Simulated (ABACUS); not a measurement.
# Ge2W under changes of volume

One of the cells (15.049 Å³/atom); the others are scaled copies at fixed shape and fractional positions:

```
W Ge
1.0
    -1.66000    1.66000    4.09600
     1.66000   -1.66000    4.09600
     1.66000    1.66000   -4.09600
W Ge
1 2
Direct
  0.00000 0.00000 0.00000
  0.66670 0.66670 0.00000
  0.33330 0.33330 0.00000
```

- Program: ABACUS 3.10.1
- Functional: PBE
- Potentials or basis: PseudoDojo NC SR 0.4.1 PBE standard
- Cutoff: 1361 eV
- Density cutoff: 5442 eV
- Basis: DZP LCAO (the cutoffs set its grid)
- k mesh: 11 × 11 × 11
- Occupations: fermi-dirac, width 0.05 eV
- Spin: no spin polarisation

```csv
volume (Å³/atom),energy over the lowest point (meV/atom),pressure (GPa),largest force (eV/Å)
14.146,82.62,20.5,0.461
14.447,49.25,15.2,0.497
14.748,?,?,?
15.049,9.66,6.3,0.561
15.350,1.48,2.5,0.590
15.651,0.00,-0.8,0.617
15.952,4.49,-3.8,0.641
```

What does the run at 14.748 Å³/atom give?

Energy over the lowest point 25.25 meV/atom; pressure 10.5 GPa; largest force 0.531 eV/Å.

Worked out: A Birch-Murnaghan fit of order 3 (a polynomial in V^(-2/3)) to the other rows has its minimum at 15.57 Å³/atom with B0 = V·E''(V) = 169 GPa and B' = 4.8 at fixed shape and positions, which overstates the stiffness. It gives 25.27 meV/atom at 14.748 Å³/atom, against the run's 25.25, and -dE/dV = 10.5 GPa, against 10.5.

Energies are extrapolated to zero smearing.

Caveats: the atomic orbitals were generated for these runs and aren't a published set; the cell's inner coordinates are idealised or old, which leaves forces on the atoms; the basis of atomic orbitals isn't converged, which shifts pressures, moduli and gaps.

Timing: 7 timed runs behind this (PBE equation of state; inputs of 3 atoms) took 13 to 16 s of wall time each (median 14 s), on 4 MPI ranks of Intel Xeon at 2.6 GHz (Ice Lake). Launch command: `OMP_NUM_THREADS=1 mpirun -np 4 abacus > log`. The hosts were shared with other jobs, which can slow a run.
